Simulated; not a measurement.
# ScGa3: stress in a strained cell, part 2 of 2

Aim: deform ScGa3 (equal xy, yz and zx engineering shear strains of +1 %) and compute stress, forces and field gradients with LAPW, PAW and all-electron datasets made for the crystal.

DFT LDA; a database cell (COD). «Crystal datasets» are all-electron PAW datasets made for this crystal. Earlier steps stand in the parts before.

### Step 5. Datasets made for this crystal

File input.yaml:

```yaml
crystal:
  lattice:
    - [4.095, 0.020475, 0.020475]
    - [0.020475, 4.095, 0.020475]
    - [0.020475, 0.020475, 4.095]
  atoms:
    - { symbol: Sc, position: [0.0, 0.0, 0.0] }
    - { symbol: Ga, position: [0.0, 0.5, 0.5] }
    - { symbol: Ga, position: [0.5, 0.0, 0.5] }
    - { symbol: Ga, position: [0.5, 0.5, 0.0] }
kpoints:
  mp_grid: { grid: [9, 9, 9] }
scf:
  occupations: { method: fermi_dirac, width: 0.05 }
hamiltonian:
  xc: lda
  pseudopotentials: { kind: all_electron, datasets: crystal }
output:
  forces: true
  stress: true
  eigenvalues: true
  efg: { contact_densities: true }
```

On the command line:

```sh
> dft run input.yaml --threads 1 --pin off --max-ram 4096MiB --backend cpu --events-out ev --progress --plain --runs-dir out
```

The program printed:

```text
hamiltonian.pseudopotentials.datasets: crystal makes datasets for this crystal and solves the spheres of its atoms anew in each pass: cutoff 240.0 eV, the density's 960.0 eV; for an error of 0.50 meV an atom under PBE, 2.0 meV for the cell; an energy difference from a run of another recipe may be off by several times the error for the cell, under r2SCAN by more, where some 0.1 meV an atom stays at smaller errors; Sc in spheres of 1.376 Å, 11 of its electrons in bands; Ga in spheres of 1.376 Å, 13 of its electrons in bands
Engine: dft
Pseudopotentials: kind: all_electron
Pseudopotential: Sc, paw, valence charge 11, recommended cutoff 240 eV (normal), Koelling and Harmon's equation, gaussian nucleus
Pseudopotential: Ga, paw, valence charge 13, recommended cutoff 240 eV (normal), Koelling and Harmon's equation, gaussian nucleus
Functional definition: SPW92
  exchange = slater_x
  correlation = pw_c
Crystal: 4 atoms, lattice volume = 68.664 Å³
Basis set: ecut = 240 eV, 589 PW (Γ)
Bands: 30, of which v1, the nominal top of the filled ones, is band 25 counted from 1 (24 counted from 0)
Symmetry: 12 space group operations
Space group: R-3m (ITA 166), of the structure as read, at distance tolerance 4.1e-5 Å
k-points: 85 of 729
Non-local potential: Sc, projectors of the file, l = 0: 3, l = 1: 2, l = 2: 2
Non-local potential: Ga, projectors of the file, l = 0: 1, l = 1: 1, l = 2: 2
PAW form: soft (Blöchl's): semilocal exchange-correlation on the pseudo side does not see the compensation charge
PAW one-centre angular grid: Sc, 590 points (default); XC on its mesh's 1957 points in the sphere
PAW one-centre angular grid: Ga, 590 points (default); XC on its mesh's 1917 points in the sphere
Initial density: superposition of atomic densities (neutral atoms: chi_scale 0, normalization atom)
Initial wavefunctions: pseudopotential atomic-orbital guess
Functional: x = slater, c = lda
iter 1 solved again at ethr=9.74e-4 eV; its pass at ethr=1.00e-1 eV (dr2=4.87e-1 eV) is discarded
SCF iter   1: F=—  HF=-179222.961882 eV  |F-HF|=—  |Δ(HF+E_count)|=         —  Δρ=2.33e-2  dr2=5.22e-1  ethr=9.74e-4  ⟨swp⟩=3.5  Hψ=12710  notcnv=0
preconditioner: auto → Kerker (q_TF=auto, 2.588 Å⁻¹)  [metal: Δε(μ)=0.010 eV  Ē_g=15.245 eV  σ=0.050 eV  W_gap=0.05  n_scr=18 (ndim 8)  ℏωp=31.0 eV  f_vac=0.000  D(μ)=1.24/eV (n_scr^D=6)]
SCF iter   2: F=—  HF=-179222.873285 eV  |F-HF|=—  |Δ(HF+E_count)|=   8.86e-2  Δρ=1.52e-2  dr2=2.44e-1  ethr=9.74e-4  ⟨swp⟩=2.1  Hψ=5106  notcnv=0  defer=4
SCF iter   3: F=—  HF=-179222.839316 eV  |F-HF|=—  |Δ(HF+E_count)|=   3.40e-2  Δρ=5.16e-3  dr2=3.67e-2  ethr=4.87e-4  ⟨swp⟩=3.3  Hψ=6253  notcnv=0  defer=2
SCF iter   4: F=—  HF=-179222.829400 eV  |F-HF|=—  |Δ(HF+E_count)|=   9.92e-3  Δρ=2.27e-3  dr2=7.00e-3  ethr=7.33e-5  ⟨swp⟩=3.1  Hψ=6007  notcnv=0  defer=4
SCF iter   5: F=—  HF=-179222.828061 eV  |F-HF|=—  |Δ(HF+E_count)|=   1.34e-3  Δρ=1.15e-3  dr2=1.80e-3  ethr=1.40e-5  ⟨swp⟩=3.2  Hψ=5229  notcnv=0  defer=5
SCF iter   6: F=—  HF=-179222.827304 eV  |F-HF|=—  |Δ(HF+E_count)|=   7.57e-4  Δρ=5.90e-4  dr2=4.14e-4  ethr=3.61e-6  ⟨swp⟩=3.2  Hψ=5779  notcnv=0
SCF iter   7: F=—  HF=-179222.827158 eV  |F-HF|=—  |Δ(HF+E_count)|=   1.46e-4  Δρ=3.08e-4  dr2=1.25e-4  ethr=8.27e-7  ⟨swp⟩=3.5  Hψ=5611  notcnv=0
iter 8 solved again at ethr=1.51e-8 eV; its pass at ethr=2.51e-7 eV (dr2=7.57e-6 eV) is discarded
SCF iter   8: F=—  HF=-179222.827128 eV  |F-HF|=—  |Δ(HF+E_count)|=   3.00e-5  Δρ=7.84e-5  dr2=6.85e-6  ethr=1.51e-8  ⟨swp⟩=3.1  Hψ=10169  notcnv=0  defer=4
eigensolver tolerance schedule: the retry pair's looser diagonalisation over-reported the residual by 0.11 of it (diagonalisation noise at 0.11 of the residual, at the tolerance the schedule requests for it); recorded, not acted on — ethr = c·dr2/N_el stays at c = 1.0e-1
SCF iter   9: F=—  HF=-179222.827129 eV  |F-HF|=—  |Δ(HF+E_count)|=   4.51e-7  Δρ=1.71e-5  dr2=2.85e-7  ethr=1.37e-8  ⟨swp⟩=3.3  Hψ=5261  notcnv=0
SCF iter  10: F=-179222.827129 eV  HF=-179222.827129 eV  |F-HF|=5.51e-8  |Δ(HF+E_count)|=   2.04e-8  Δρ=7.85e-6  dr2=6.30e-8  ethr=5.71e-10  ⟨swp⟩=4.0  Hψ=5503  notcnv=0
SCF 1 converged in 10 iterations: F = -179222.827135 eV  dr2 = 6.30e-8
  Residual-converged pass: ⟨swp⟩=4.1  Hψ=7196  notcnv=0  max |occ|·‖R‖ = 6.5e-6 eV (tolerance 6.7e-6 eV)  dr2=7.18e-8  dr2_onsite=2.72e-8  max |Δocc| = 4.4e-9
SCF converged after 10 iterations
Free energy (F): -179222.827135 eV
Harris-Foulkes:  -179222.827135 eV  (|F-HF|=5.51e-8)
Internal energy: -179222.817352 eV  (E = F + TS)
E sigma→0 (E₀):  -179222.822244 eV
Entropy (-TS):   -0.009784 eV (-2.446 meV/atom)
Past the cutoff: the bands carry plane waves up to 1.75 times it, of which those up to 1.5 times it add -0.000242 eV an atom, each by itself; the spheres take 0.000335 eV an atom off the energy for waves past 1.75 times it
By the cutoff:   a pressure is off by up to 0.008 GPa (1.2 times the spheres' own share and the shells' term, over an atom's volume, and 0.004 GPa: a bound that held against runs at twice the plane waves)
Past the cutoffs: a stress includes 0.0014 GPa for waves and charges beyond them, in addition to the slope of what the spheres take
In the spheres:  the bands' charges fall short by 1.9e-6 e at most (sound up to 1e-3)
Fermi energy:    13.334540 eV
--- Per-component energies (eV) ---
  The terms above E_closure are by the made datasets' own strengths, without shells solved beside the bands.
--- Forces (eV/Å), atoms counted from 1 ---
  atom   1  Sc     0.00000000     0.00000000    -0.00000000
  atom   2  Ga     0.00000000    -0.00000000     0.00000000
  atom   3  Ga    -0.00000000     0.00000000     0.00000000
  atom   4  Ga     0.00000000    -0.00000000     0.00000000
  max |Σ_I F_I| component: 7.95e-30 eV/Å
--- Stress (GPa, compression-positive) ---
       -5.430713      -0.363130      -0.363130
       -0.363130      -5.430713      -0.363130
       -0.363130      -0.363130      -5.430713
  P = ⅓ Tr σ = -5.4307 GPa (-54.307 kbar)
--- PAW observables at the nuclei: V_zz in 10²¹ V/m², potentials from the cell's mean, atoms counted from 1 ---
  atom   1  Sc V_zz =    +0.413322   η = 0.0000   by run symmetry: allowed
            electrostatic potential = -2369.117440 V   contact ρ = 48275.091459 e/Å³
  atom   2  Ga V_zz =    +6.524872   η = 0.0985   by run symmetry: allowed
            electrostatic potential = -4131.458574 V   contact ρ = 186549.297461 e/Å³
  atom   3  Ga V_zz =    +6.524872   η = 0.0985   by run symmetry: allowed
            electrostatic potential = -4131.458574 V   contact ρ = 186549.297459 e/Å³
  atom   4  Ga V_zz =    +6.524872   η = 0.0985   by run symmetry: allowed
            electrostatic potential = -4131.458574 V   contact ρ = 186549.297459 e/Å³
--- Band table (eV; the first three rows and the last of 85) ---
  k-point 0: bands = ["-35.4968", "-14.4540", "-14.4451", "-14.4451", "-1.8217", "-1.8013", "-1.7959", "-1.7959", "-1.6668", "-1.6668", "-1.5403", "-1.5296", "-1.5296", "-1.4686", "-1.4686", "-1.3571", "-1.3424", "-1.3424", "-1.3396", "2.4138", "10.1201", "10.1201", "11.3726", "11.4550", "11.4550", "15.0323", "15.0323"]
  k-point 1: bands = ["-35.4966", "-14.4557", "-14.4473", "-14.4450", "-1.8112", "-1.7953", "-1.7870", "-1.7842", "-1.6632", "-1.6572", "-1.5406", "-1.5311", "-1.5287", "-1.4757", "-1.4684", "-1.3644", "-1.3573", "-1.3544", "-1.3416", "2.5282", "9.2221", "10.2147", "11.4373", "11.4912", "12.1344", "14.9410", "14.9436"]
  k-point 2: bands = ["-35.4962", "-14.4634", "-14.4493", "-14.4447", "-1.7874", "-1.7812", "-1.7536", "-1.7500", "-1.6537", "-1.6306", "-1.5450", "-1.5323", "-1.5269", "-1.4966", "-1.4681", "-1.3987", "-1.3981", "-1.3799", "-1.3419", "2.8680", "7.8680", "10.4995", "11.5270", "11.5789", "13.0564", "14.6939", "14.7868"]
  k-point 84: bands = ["-35.4932", "-14.4766", "-14.4672", "-14.4669", "-1.7240", "-1.7168", "-1.7090", "-1.7073", "-1.6461", "-1.6392", "-1.6295", "-1.5331", "-1.5271", "-1.5205", "-1.4926", "-1.4923", "-1.3754", "-1.3687", "-1.3619", "7.0997", "7.5605", "7.7161", "9.3345", "10.3839", "10.4930", "10.5049", "15.8032"]
```

It took 32 s on 1 thread of Arm Neoverse V1, shared host; peak memory 0.66 GiB.

In short: pressure -5.43 GPa; no gap; Vzz Sc1 0.41 (η = 0.00), Ga2 6.52 (η = 0.10) (10²¹ V/m²).

### Step 6. Side by side

Stress (GPa, compression positive):

```csv
method,xx,yy,zz,yz,xz,xy
LAPW,-5.43,-5.43,-5.43,-0.36,-0.36,-0.36
PAW,-5.46,-5.46,-5.46,-0.36,-0.36,-0.36
crystal datasets,-5.43,-5.43,-5.43,-0.36,-0.36,-0.36
```

| method | pressure (GPa) | Vzz Sc1 (10²¹ V/m²) | Vzz Ga2 (10²¹ V/m²) | SCF cycles, by the record's count |
| --- | --- | --- | --- | --- |
| LAPW | -5.43 | – | – | 10 |
| PAW | -5.46 | 0.39 | 6.52 | 7 |
| crystal datasets | -5.43 | 0.41 | 6.52 | 10 |

### Step 7. Results

What follows sums up all 2 parts.

| quantity | value |
| --- | --- |
| pressure | LAPW -5.43, PAW -5.46, crystal datasets -5.43 GPa |
| largest shear or deviatoric stress (LAPW) | 0.36 GPa |

The largest part of the stress beyond the pressure is 0.36 GPa in size; the atoms are carried along and not relaxed. No run of the undeformed cell stands beside it, so pressure and stress hold what the given cell had before the change, as far as its symmetry allows. PAW: stress within 0.03 GPa of LAPW. Crystal datasets: stress within 0.01 GPa of LAPW.
